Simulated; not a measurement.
**Bi: response to strain**

Aim: deform Bi (equal xx and yy strain of +1 %) and compute stress, forces and field gradients with LAPW, PAW and all-electron datasets made for the crystal.

Computed with an electronic-structure code (DFT PBEsol, scalar-relativistic, unless a step's input says otherwise).

**1. The starting structure**

Symmetry: R-3m, No. 166, trigonal system. Conventional cell: a = 4.546 Å, b = 4.546 Å, c = 11.862 Å, α = 90.00°, β = 90.00°, γ = 120.00°. Bi (site symmetry 3m) is surrounded by 6 Bi at 3.07 to 3.53 Å.

Coordinates:

```cif
data_structure
_symmetry_space_group_name_H-M 'P 1'
_symmetry_Int_Tables_number 1
_cell_length_a 4.7458
_cell_length_b 4.7458
_cell_length_c 4.7458
_cell_angle_alpha 57.233
_cell_angle_beta 57.233
_cell_angle_gamma 57.233
_cell_volume 70.77
loop_
_atom_site_label
_atom_site_type_symbol
_atom_site_fract_x
_atom_site_fract_y
_atom_site_fract_z
_atom_site_occupancy
Bi1 Bi 0.23389 0.23389 0.23389 1
Bi2 Bi 0.76611 0.76611 0.76611 1
```

Atoms are numbered in the order of the input: Bi1, Bi2.

**2. After the deformation**

Space group R-3m before, R-3m after.

**3. Full-potential LAPW**

input.yaml reads:

```yaml
crystal:
  lattice:
    - [2.2957296752, 1.325440146, 3.954]
    - [-2.2957296752, 1.325440146, 3.954]
    - [0.0, -2.6508802918, 3.954]
  atoms:
    - { symbol: Bi, position: [0.23389, 0.23389, 0.23389] }
    - { symbol: Bi, position: [0.76611, 0.76611, 0.76611] }
kpoints:
  mp_grid: { grid: [10, 10, 10] }
  band_path:
    path:
      - [0.0, 0.0, 0.0]
      - [0.5, 0.5, 0.5]
      - [0.7584205985, 0.2415794015, 0.5]
      - [0.5, -0.2415794015, 0.2415794015]
      - [0.5, 0.0, 0.0]
      - [0.0, 0.0, 0.0]
      - [0.3707897008, -0.3707897008, 0.0]
      - [0.6292102992, 0.0, 0.3707897008]
      - [0.5, 0.0, 0.5]
    npoints: 5
scf:
  occupations: { method: fermi_dirac, width: 0.03 }
hamiltonian:
  xc: pbesol
  pseudopotentials: { kind: all_electron, lapw: { basis_error: 0.0005 } }
output:
  forces: true
  stress: true
  eigenvalues: true
```

On the command line:

```
> dft run input.yaml --threads 1 --pin off --max-ram 3072MiB --backend cpu --events-out ev --progress --plain --runs-dir out
```

Log, shortened:

```text
LAPW: plane waves up to 7.693 Å⁻¹, error target 5.0e-4 eV per atom; small_component_spin mean_spin; Bi in spheres of 1.547 Å, 37 of its electrons in bands, Dirac shells []
[...]
Pseudopotentials: kind: all_electron
Pseudopotential: Bi, LAPW, valence charge 37, Koelling and Harmon's equation, gaussian nucleus
Functional definition: PBEsol
[...]
Crystal: 2 atoms, lattice volume = 72.189 Å³
Basis set: ecut = 225.46621326320286 eV, 549 PW (Γ), exchange–correlation at level 2
Bands: 45, of which v1, the nominal top of the filled ones, is band 37 counted from 1 (36 counted from 0)
Symmetry: 12 space group operations
Space group: R-3m (ITA 166), of the structure as read, at distance tolerance 4.2e-5 Å
k-points: 116 of 1000
[...]
SCF iter   1: F=—  HF=-1171102.922273 eV  |F-HF|=—  |Δ(HF+E_count)|=         —  Δρ=8.59e-3  dr2=4.59e-2  ethr=6.18e-5  ⟨swp⟩=3.0  Hψ=32707  notcnv=0
[...]
the basis was enlarged: its passes take 176.8 KiB over the memory plan, 1 of 1 planned eigensolver slots
[...]
SCF iter   7: F=-1171102.911506 eV  HF=-1171102.911506 eV  |F-HF|=9.31e-10  |Δ(HF+E_count)|=   3.22e-7  Δρ=2.75e-6  dr2=7.21e-9  ethr=5.10e-10  ⟨swp⟩=3.0  Hψ=15582  notcnv=0
[...]
NSCF: frozen V_eff on 41 k-points
SCF converged after 7 iterations
Free energy (F): -1171102.911506 eV
[...]
E sigma→0 (E₀):  -1171102.911222 eV
Entropy (-TS):   -0.000568 eV (-0.284 meV/atom)
Fermi energy:    12.659105 eV
[...]
--- Forces (eV/Å), atoms counted from 1 ---
  atom   1  Bi     0.00000000     0.00000000     0.04189595
  atom   2  Bi    -0.00000000    -0.00000000    -0.04189595
[...]
--- Stress (GPa, compression-positive) ---
       -1.728160       0.000000      -0.000000
        0.000000      -1.728160       0.000000
        0.000000       0.000000      -1.233240
  P = ⅓ Tr σ = -1.5632 GPa (-15.632 kbar)
--- Band table (eV; the first three rows and the last of 116) ---
[...]
```

Run time: 59 s. Hardware: 1 thread of Arm Neoverse V2, shared host; peak memory 0.6 GiB.

This run gives: pressure -1.56 GPa; no gap; largest force 0.042 eV/Å.

**4. Frozen-core PAW**

input.yaml reads:

```yaml
crystal:
  lattice:
    - [2.2957296752, 1.325440146, 3.954]
    - [-2.2957296752, 1.325440146, 3.954]
    - [0.0, -2.6508802918, 3.954]
  atoms:
    - { symbol: Bi, position: [0.23389, 0.23389, 0.23389] }
    - { symbol: Bi, position: [0.76611, 0.76611, 0.76611] }
kpoints:
  mp_grid: { grid: [10, 10, 10] }
scf:
  occupations: { method: fermi_dirac, width: 0.03 }
hamiltonian:
  xc: pbesol
  pseudopotentials: { kind: paw }
output:
  forces: true
  stress: true
  eigenvalues: true
  efg: { contact_densities: true }
  write_density: true
  write_potential: true
  elf: true
  volumetric_format: npy
```

On the command line:

```
> dft run input.yaml --threads 1 --pin off --max-ram 3072MiB --backend cpu --events-out ev --progress --plain --runs-dir out
```

Log, shortened:

```text
Bi: output.efg is read without spin–orbit coupling, which moves field gradients at and beside such atoms by some per cent and up to a factor of two; PAW files take it under magnetization.noncollinear and magnetization.spin_orbit
[...]
Pseudopotentials: kind: paw
Pseudopotential: Bi, paw, valence charge 15, recommended cutoff 420 eV (normal)
[... 1 set-up line as earlier in the session ...]
[...]
Crystal: 2 atoms, lattice volume = 72.189 Å³
Basis set: ecut = 420 eV, 1399 PW (Γ), exchange–correlation on 64×64×64 points (8 copies of the dense FFT grid, shifted against one another)
Bands: 19, of which v1, the nominal top of the filled ones, is band 15 counted from 1 (14 counted from 0)
[... 2 set-up lines as earlier in the session ...]
k-points: 116 of 1000
[...]
  atom   2  Bi    -0.00000000    -0.00000000    -0.04072107
[...]
--- Stress (GPa, compression-positive) ---
       -1.746375       0.000000       0.000000
        0.000000      -1.746375       0.000000
        0.000000       0.000000      -1.249743
  P = ⅓ Tr σ = -1.5808 GPa (-15.808 kbar)
--- PAW observables at the nuclei: V_zz in 10²¹ V/m², potentials from the cell's mean, atoms counted from 1 ---
  atom   1  Bi V_zz =    -3.629891   η = 0.0000   by run symmetry: allowed
            electrostatic potential = -17830.232444 V   contact ρ = 17883885.797437 e/Å³
  atom   2  Bi V_zz =    -3.629891   η = 0.0000   by run symmetry: allowed
            electrostatic potential = -17830.232444 V   contact ρ = 17883885.797437 e/Å³
--- Band table (eV; the first three rows and the last of 116) ---
  k-point 0: bands = ["-13.6503", "-13.6503", "-13.5088", "-13.5088", "-13.4906", "-13.3370", "-13.3262", "-13.3262", "-13.2113", "-13.2113", "-3.7536", "1.6311", "7.8151", "7.9723", "7.9723", "11.6303", "12.0949", "12.0949", "14.8179"]
[...]
```

Run time: 12 s. Hardware: 1 thread of Arm Neoverse V2, shared host; peak memory 0.46 GiB.

Read from it: pressure -1.58 GPa; no gap; largest force 0.041 eV/Å; Vzz Bi1 -3.63 (η = 0.00) (10²¹ V/m²).

The fields are shown in the conventional cell of this run's space group, carried over from its grid by interpolation.

Density in a lattice plane of the grid's cell (edges 4.59 and 11.86 Å, at 0.333 of the third edge), which holds Bi.

Values in e/Å³, 12 rows by 6 columns:
```
0.13 0.23 0.13 0.05 0.03 0.05
0.15 0.28 0.15 0.04 0.02 0.04
0.13 0.23 0.13 0.05 0.03 0.05
0.08 0.07 0.08 0.18 0.37 0.18
0.13 0.05 0.13 1.83 7.50 1.81
0.15 0.13 0.15 0.48 1.72 0.48
0.13 0.21 0.13 0.07 0.07 0.07
0.08 0.12 0.08 0.03 0.02 0.03
0.13 0.21 0.13 0.07 0.07 0.07
0.15 0.13 0.15 0.48 1.72 0.48
0.13 0.05 0.13 1.83 7.50 1.81
0.08 0.07 0.08 0.18 0.37 0.18
```
Columns run along the first of these edges and rows up along the second, over one cell in 6 and 12 even steps from the bottom left corner. Atoms in the plane (fractional): Bi at (0.67, 0.57), Bi at (0.67, 0.10).

ELF in the same plane.

Ten even steps from ' ' (0.03) to '@' (0.49):
```
++##%%**--::====--::
##%%%%##==..      --
##@@@@%%++..    ..==
##@@@@%%++..      --
**%%%%##==..    ..--
==**##++--==##%%++--
--::::::**@@@@@@@@%%
**....==%%@@--..##%%
##==--**%%%%....**%%
##****##%%##%%%%%%%%
####################
**####**==::::::::--
--==++--::        ..
==++**==::        ..
**%%%%##++==------==
####################
##**++##%%%%**++%%%%
##--::++%%%%..--++%%
++....--%%@@**++@@%%
------::==@@@@@@@@**
```
Columns run along the first of these edges and rows up along the second, over one cell in 10 and 20 even steps from the bottom left corner. Atoms in the plane (fractional): Bi at (0.67, 0.57), Bi at (0.67, 0.10).

Both are smooth fields of the valence electrons: close to the nuclei they are not physical.

Maxima of ELF outside the ion cores: 0.50 on the Bi–Bi line, 1.5 Å from Bi; 0.49 beside Bi, off the lines to its neighbours, 1.4 Å from Bi.

**5. Datasets made for this crystal**

input.yaml: that of step 4 with these lines changed.

```diff
@@ -14,3 +14,3 @@
   xc: pbesol
-  pseudopotentials: { kind: paw }
+  pseudopotentials: { kind: all_electron, datasets: crystal }
 output:
@@ -20,5 +20 @@
   efg: { contact_densities: true }
-  write_density: true
-  write_potential: true
-  elf: true
-  volumetric_format: npy
```

On the command line:

```
> dft run input.yaml --threads 1 --pin off --max-ram 3072MiB --backend cpu --events-out ev --progress --plain --runs-dir out
```

Log, shortened:

```text
[...]
Bi: output.efg is read without spin–orbit coupling, which moves field gradients at and beside such atoms by some per cent and up to a factor of two; PAW files take it under magnetization.noncollinear and magnetization.spin_orbit
[...]
[... 1 set-up line as earlier in the session ...]
Pseudopotential: Bi, paw, valence charge 15, recommended cutoff 260 eV (normal), Koelling and Harmon's equation, gaussian nucleus
[... 1 set-up line as earlier in the session ...]
[...]
Crystal: 2 atoms, lattice volume = 72.189 Å³
Basis set: ecut = 260 eV, 683 PW (Γ), exchange–correlation on 54×54×54 points (8 copies of the dense FFT grid, shifted against one another)
Bands: 19, of which v1, the nominal top of the filled ones, is band 15 counted from 1 (14 counted from 0)
[... 2 set-up lines as earlier in the session ...]
k-points: 116 of 1000
[...]
  atom   1  Bi    -0.00000000     0.00000000     0.04198822
  atom   2  Bi    -0.00000000    -0.00000000    -0.04198822
[...]
--- Stress (GPa, compression-positive) ---
       -1.728622       0.000000       0.000000
       -0.000000      -1.728622       0.000000
        0.000000       0.000000      -1.233959
  P = ⅓ Tr σ = -1.5637 GPa (-15.637 kbar)
--- PAW observables at the nuclei: V_zz in 10²¹ V/m², potentials from the cell's mean, atoms counted from 1 ---
  atom   1  Bi V_zz =    -3.611806   η = 0.0000   by run symmetry: allowed
            electrostatic potential = -17827.011825 V   contact ρ = 17871042.903899 e/Å³
  atom   2  Bi V_zz =    -3.611806   η = 0.0000   by run symmetry: allowed
            electrostatic potential = -17827.011825 V   contact ρ = 17871042.903899 e/Å³
--- Band table (eV; the first three rows and the last of 116) ---
  k-point 0: bands = ["-10.1042", "-10.1042", "-9.9624", "-9.9624", "-9.9447", "-9.7913", "-9.7799", "-9.7799", "-9.6656", "-9.6656", "-0.2005", "5.1847", "11.3671", "11.5245", "11.5245", "15.1827", "15.6471"]
[...]
```

Run time: 14 s. Hardware: 1 thread of Arm Neoverse V2, shared host; peak memory 0.53 GiB.

Result: pressure -1.56 GPa; no gap; largest force 0.042 eV/Å; Vzz Bi1 -3.61 (η = 0.00) (10²¹ V/m²).

**6. Side by side**

Stress (GPa, compression positive):

| method | xx | yy | zz | yz | xz | xy |
| --- | --- | --- | --- | --- | --- | --- |
| LAPW | -1.73 | -1.73 | -1.23 | 0.00 | 0.00 | 0.00 |
| PAW | -1.75 | -1.75 | -1.25 | 0.00 | 0.00 | 0.00 |
| crystal datasets | -1.73 | -1.73 | -1.23 | 0.00 | 0.00 | 0.00 |

Forces (eV/Å):

| atom | LAPW x | LAPW y | LAPW z | PAW x | PAW y | PAW z | crystal datasets x | crystal datasets y | crystal datasets z |
| --- | --- | --- | --- | --- | --- | --- | --- | --- | --- |
| Bi1 | 0.000 | 0.000 | 0.042 | 0.000 | 0.000 | 0.041 | 0.000 | 0.000 | 0.042 |
| Bi2 | 0.000 | 0.000 | -0.042 | 0.000 | 0.000 | -0.041 | 0.000 | 0.000 | -0.042 |

```
          method  pressure (GPa)  largest force (eV/Å)  Vzz Bi1 (10²¹ V/m²)  SCF cycles, all passes
            LAPW           -1.56                 0.042                    –                       7
             PAW           -1.58                 0.041                -3.63                       6
crystal datasets           -1.56                 0.042                -3.61                       7
```

**7. What came out**

```
                                 quantity                                              value
                                 pressure  LAPW -1.56, PAW -1.58, crystal datasets -1.56 GPa
largest shear or deviatoric stress (LAPW)                                           0.33 GPa
```

The largest part of the stress beyond the pressure is 0.33 GPa in size, in the zz component; the atoms are carried along and not relaxed. No run of the undeformed cell stands beside it, so the pressure holds what the given cell had before the change. PAW: stress within 0.02 GPa of LAPW, forces within 1 meV/Å. Crystal datasets: stress within 0.01 GPa of LAPW, forces within 1 meV/Å. Spin-orbit coupling is left out, though the cell holds Bi; in elements this heavy it can shift bands and gaps by tenths of an eV.
